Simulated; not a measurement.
# C₂H₉InN₂O: one molecule under many settings, part 2 of 2

Gaussian basis; the settings change from run to run.

### 8 B3LYP/def2-TZVP

This run has charge -1, multiplicity 2, coordinates scaled by 1.25, density fitting with def2-universal-jkfit, D3(BJ) with three-body dispersion.

in.yaml reads:

```yaml
crystal:
  periodic: [false, false, false]
  atoms:
    - {symbol: C, position_ang: [-2.012295, 0.216832, 1.322663]}
    - {symbol: N, position_ang: [-0.363816, -0.166866, 0.722243]}
    - {symbol: C, position_ang: [0.464005, -1.427692, 1.699596]}
    - {symbol: In, position_ang: [0.566316, 0.729218, -1.432494]}
    - {symbol: N, position_ang: [2.868408, 0.216530, -2.322699]}
    - {symbol: O, position_ang: [-0.730109, 2.469602, -2.643488]}
    - {symbol: H, position_ang: [-1.980807, 0.682806, 2.617606]}
    - {symbol: H, position_ang: [-2.842912, -0.882117, 1.312075]}
    - {symbol: H, position_ang: [-2.605900, 1.182606, 0.559714]}
    - {symbol: H, position_ang: [1.725467, -1.668709, 1.233530]}
    - {symbol: H, position_ang: [0.585343, -1.041991, 3.015416]}
    - {symbol: H, position_ang: [-0.216039, -2.625905, 1.695299]}
    - {symbol: H, position_ang: [3.271088, -0.967681, -2.145906]}
    - {symbol: H, position_ang: [3.021052, 0.509213, -3.542699]}
    - {symbol: H, position_ang: [-1.749813, 2.774166, -2.090869]}
basis:
  gaussian: {orbitals: def2-TZVP, fitting: {mean_field: def2-universal-jkfit}}
total_charge: -1
magnetization: {spin_polarized: true, initial_magnetization: 1}
hamiltonian: {xc: {name: B3LYP}, dispersion: d3bjatm}
output: {forces: true}
```

Run with:

```sh
dft run in.yaml --threads 2 --pin off --events-out ev --progress --plain --max-ram 32768MiB --backend cpu
```

The log of the run, shortened:

```text
Functional definition: B3LYP
  name "B3LYP"
  cite "Stephens, Devlin, Chabalowski & Frisch, J. Phys. Chem. 98, 11623 (1994) doi:10.1021/j100096a001"
  cite "Becke, Phys. Rev. A 38, 3098 (1988) doi:10.1103/PhysRevA.38.3098"
  cite "Lee, Yang & Parr, Phys. Rev. B 37, 785 (1988) doi:10.1103/PhysRevB.37.785"
  cite "Vosko, Wilk & Nusair, Can. J. Phys. 58, 1200 (1980) doi:10.1139/p80-159"
[...]
761 factors; integrals over basis functions are off by at most 8.8e-1 eV
[...]
mean field -12417.13683829 eV, -456.3213621695 hartree, gradient 4.3e-5 eV, S^2 0.765355; 0 other end points of the search recorded, 0 dependent functions left out
[...]
reference -12417.13723202 eV, -456.3213766388 hartree; 33, 32 occupied and 226, 227 virtual orbitals, 761 factors
Total energy: -12417.64874895 eV, -456.3401745391 hartree
[...]
Atom 5 at    -0.730109     2.469602    -2.643488 Å, force    -3.804194     0.545203     2.927051 eV/Å
Atom 6 at    -1.980807     0.682806     2.617606 Å, force    -0.104848    -1.421815    -3.905441 eV/Å
Atom 7 at    -2.842912    -0.882117     1.312075 Å, force     2.486489     3.316940     0.050509 eV/Å
Atom 8 at    -2.605900     1.182606     0.559714 Å, force     2.134074    -3.104013     2.291985 eV/Å
Atom 9 at     1.725467    -1.668709     1.233530 Å, force    -4.096784     0.942793     1.300171 eV/Å
Atom 10 at     0.585343    -1.041991     3.015416 Å, force    -0.373942    -1.181980    -3.972201 eV/Å
Atom 11 at    -0.216039    -2.625905     1.695299 Å, force     2.064679     3.594009     0.033892 eV/Å
Atom 12 at     3.271088    -0.967681    -2.145906 Å, force    -1.661394     4.130846    -1.193120 eV/Å
Atom 13 at     3.021052     0.509213    -3.542699 Å, force    -0.701600    -1.636939     4.273660 eV/Å
Atom 14 at    -1.749813     2.774166    -2.090869 Å, force     4.627738    -1.526240    -2.283498 eV/Å
Dipole moment:     0.020170    -0.328762     0.113251 e Å
```

It took 13 s on 2 threads of AMD EPYC 7R13, shared host.

Largest force 5.381 eV/Å, ⟨S²⟩ 0.765.

### 9 B2PLYP/def2-TZVPP

Options: atoms shaken by 0.15 Å, density fitting with def2-universal-jkfit.

in.yaml reads:

```yaml
crystal:
  periodic: [false, false, false]
  atoms:
    - {symbol: C, position_ang: [-1.591034, 0.147757, 1.263801]}
    - {symbol: N, position_ang: [-0.210418, -0.226187, 0.804756]}
    - {symbol: C, position_ang: [0.190097, -1.315164, 1.171891]}
    - {symbol: In, position_ang: [0.333161, 0.353433, -1.329345]}
    - {symbol: N, position_ang: [2.048765, 0.096892, -1.916172]}
    - {symbol: O, position_ang: [-0.770623, 1.915505, -2.335825]}
    - {symbol: H, position_ang: [-1.482703, 0.514851, 2.112509]}
    - {symbol: H, position_ang: [-2.087558, -0.767508, 0.892661]}
    - {symbol: H, position_ang: [-1.870720, 0.450155, 0.304593]}
    - {symbol: H, position_ang: [1.486798, -1.339932, 0.901991]}
    - {symbol: H, position_ang: [0.564281, -0.907835, 2.421694]}
    - {symbol: H, position_ang: [-0.076697, -2.248170, 1.365002]}
    - {symbol: H, position_ang: [2.512619, -0.919140, -2.004301]}
    - {symbol: H, position_ang: [2.411593, 0.399365, -2.775619]}
    - {symbol: H, position_ang: [-1.503247, 2.438626, -1.430896]}
basis:
  gaussian: {orbitals: def2-TZVPP, fitting: {mean_field: def2-universal-jkfit}}
hamiltonian: {xc: {name: B2PLYP}}
output: {forces: true}
```

Run with:

```sh
dft run in.yaml --threads 2 --pin off --events-out ev --progress --plain --max-ram 32768MiB --backend cuda --devices 0, --max-vram 18GiB
```

The log of the run, shortened:

```text
Functional definition: B2PLYP
  name "B2PLYP"
  cite "Grimme, J. Chem. Phys. 124, 034108 (2006) doi:10.1063/1.2148954"
  cite "Becke, Phys. Rev. A 38, 3098 (1988) doi:10.1103/PhysRevA.38.3098"
  cite "Lee, Yang & Parr, Phys. Rev. B 37, 785 (1988) doi:10.1103/PhysRevB.37.785"
[...]
761 factors; integrals over basis functions are off by at most 1.1e0 eV
[...]
mean field -12393.11812688 eV, -455.4386908058 hartree, gradient 4.8e-6 eV, S^2 0.000000; 0 other end points of the search recorded, 0 dependent functions left out
9 core orbitals not correlated: weight in the atoms' cores, before any rotation towards them, 1.000 or more for the frozen orbitals, at most 0.000 for the correlated occupied ones
reference -12393.11834069 eV, -455.4386986631 hartree; 23, 23 occupied and 299, 299 virtual orbitals, 761 factors
second order -45.50011237 eV of doubles, -0.00000000 eV of singles
[...]
Atom 5 at    -0.770623     1.915505    -2.335825 Å, force    -2.574776     1.301742     4.921334 eV/Å
Atom 6 at    -1.482703     0.514851     2.112509 Å, force    -0.520378     3.505024     7.513862 eV/Å
Atom 7 at    -2.087558    -0.767508     0.892661 Å, force    -0.943660    -0.597435     2.823721 eV/Å
Atom 8 at    -1.870720     0.450155     0.304593 Å, force    -1.325180     3.696967    -0.489059 eV/Å
Atom 9 at     1.486798    -1.339932     0.901991 Å, force    -3.269242    -0.793664     0.378822 eV/Å
Atom 10 at     0.564281    -0.907835     2.421694 Å, force    -0.704601    -1.860089    -1.291523 eV/Å
Atom 11 at    -0.076697    -2.248170     1.365002 Å, force    -2.435812    -4.081651    -0.098905 eV/Å
Atom 12 at     2.512619    -0.919140    -2.004301 Å, force    -1.636356     2.676191     1.123230 eV/Å
Atom 13 at     2.411593     0.399365    -2.775619 Å, force     0.055685     1.433233    -1.378374 eV/Å
Atom 14 at    -1.503247     2.438626    -1.430896 Å, force     3.397886    -2.492443    -4.138628 eV/Å
Dipole moment:     0.003587    -0.437003    -0.011515 e Å
```

Wall time 10 s (1 × H100 (card shared with other runs) with 2 threads of AMD EPYC 7R13, shared host); peak host memory 1.3 GiB.

Largest force 14.465 eV/Å, dipole 2.10 D.

### 10 CAM-B3LYP/STO-3G

Set apart from the defaults: high accuracy.

in.yaml reads:

```yaml
crystal:
  periodic: [false, false, false]
  atoms:
    - {symbol: C, position_ang: [-1.609836, 0.173465, 1.058131]}
    - {symbol: N, position_ang: [-0.291053, -0.133492, 0.577795]}
    - {symbol: C, position_ang: [0.371204, -1.142153, 1.359677]}
    - {symbol: In, position_ang: [0.453053, 0.583374, -1.145995]}
    - {symbol: N, position_ang: [2.294727, 0.173224, -1.858159]}
    - {symbol: O, position_ang: [-0.584087, 1.975682, -2.114791]}
    - {symbol: H, position_ang: [-1.584645, 0.546245, 2.094085]}
    - {symbol: H, position_ang: [-2.274330, -0.705693, 1.049660]}
    - {symbol: H, position_ang: [-2.084720, 0.946084, 0.447771]}
    - {symbol: H, position_ang: [1.380374, -1.334967, 0.986824]}
    - {symbol: H, position_ang: [0.468275, -0.833593, 2.412333]}
    - {symbol: H, position_ang: [-0.172831, -2.100724, 1.356239]}
    - {symbol: H, position_ang: [2.616871, -0.774145, -1.716725]}
    - {symbol: H, position_ang: [2.416841, 0.407370, -2.834159]}
    - {symbol: H, position_ang: [-1.399851, 2.219333, -1.672695]}
basis:
  gaussian: {orbitals: STO-3G}
hamiltonian: {xc: {name: CAM-B3LYP}}
accuracy: high
output: {forces: true}
```

Run with:

```sh
dft run in.yaml --threads 2 --pin off --events-out ev --progress --plain --max-ram 32768MiB --backend cpu
```

The log of the run, shortened:

```text
Functional definition: CAM-B3LYP
  name "CAM-B3LYP"
  cite "Yanai, Tew & Handy, Chem. Phys. Lett. 393, 51 (2004) doi:10.1016/j.cplett.2004.06.011"
  cite "Iikura, Tsuneda, Yanai & Hirao, J. Chem. Phys. 115, 3540 (2001) doi:10.1063/1.1383587"
  cite "Becke, Phys. Rev. A 38, 3098 (1988) doi:10.1103/PhysRevA.38.3098"
  cite "Lee, Yang & Parr, Phys. Rev. B 37, 785 (1988) doi:10.1103/PhysRevB.37.785"
  cite "Vosko, Wilk & Nusair, Can. J. Phys. 58, 1200 (1980) doi:10.1139/p80-159"
[...]
  # Exact exchange under (alpha + beta erf(omega r))/r, Becke's under what is left of 1/r.
[...]
1303 factors; integrals over basis functions are off by at most 4.6e-9 eV
367 factors; integrals over basis functions are off by at most 9.4e-10 eV
[...]
Atom 5 at    -0.584087     1.975682    -2.114791 Å, force     4.094052    -1.946105    -1.127732 eV/Å
Atom 6 at    -1.584645     0.546245     2.094085 Å, force    -0.123327     0.070927     0.322298 eV/Å
Atom 7 at    -2.274330    -0.705693     1.049660 Å, force    -0.266052    -0.206162     0.069472 eV/Å
Atom 8 at    -2.084720     0.946084     0.447771 Å, force    -0.114791     0.227955    -0.203144 eV/Å
Atom 9 at     1.380374    -1.334967     0.986824 Å, force     0.274977    -0.042730    -0.142876 eV/Å
Atom 10 at     0.468275    -0.833593     2.412333 Å, force     0.033462    -0.039645     0.345055 eV/Å
Atom 11 at    -0.172831    -2.100724     1.356239 Å, force    -0.100319    -0.315281     0.085896 eV/Å
Atom 12 at     2.616871    -0.774145    -1.716725 Å, force     0.708166    -1.434836     0.018793 eV/Å
Atom 13 at     2.416841     0.407370    -2.834159 Å, force     0.434850     0.156339    -1.533196 eV/Å
Atom 14 at    -1.399851     2.219333    -1.672695 Å, force    -2.820725     0.529230     1.940321 eV/Å
Dipole moment:    -0.164436    -0.246150    -0.013653 e Å
```

It took 6.5 s on 2 threads of AMD EPYC 7R13, shared host.

Largest force 5.245 eV/Å, dipole 1.42 D.

### 11 The runs in one table

```tsv
level	charge	multiplicity	geometry	functions	energy (eV)	time
revPBE/def2-TZVP	1	2	relaxed	259	-12417.274	17 s
wB97/def2-TZVP	0	1	shaken	259	-12415.857	10 s
r2SCANh/def2-SVP	0	3	shaken	141	-12403.634	49 s
wB97X-V/STO-3G	0	1	shaken	61	-161834.905	6.5 s
r2SCAN50/def2-mTZVPP	0	1	shaken	191	-12409.786	10 s
HSE06/def2-TZVPP	1	2	relaxed	331	-12408.734	37 s
B3LYP/def2-TZVP	-1	2	scaled	259	-12417.649	13 s
B2PLYP/def2-TZVPP	0	1	shaken	331	-12405.403	10 s
CAM-B3LYP/STO-3G	0	1	relaxed	61	-161848.593	6.5 s
```

### 12 Outcome

What follows sums up all 2 parts.

| quantity | value |
| --- | --- |
| runs | 9 |
| quickest | wB97X-V/STO-3G, 6.5 s |
| slowest | r2SCANh/def2-SVP, 49 s |

In words: The runs differ in state or geometry as well as level, so their energies can't be set against each other. Run time spans a factor of 8, from wB97X-V/STO-3G to r2SCANh/def2-SVP. The jobs differ in tasks and options as well as level. At the PBE0-D4/def2-TZVP geometry and in the same state, runs without warnings or point charges leave forces up to 5.24 eV/Å (CAM-B3LYP/STO-3G), against 24.0 eV/Å where the atoms were moved.
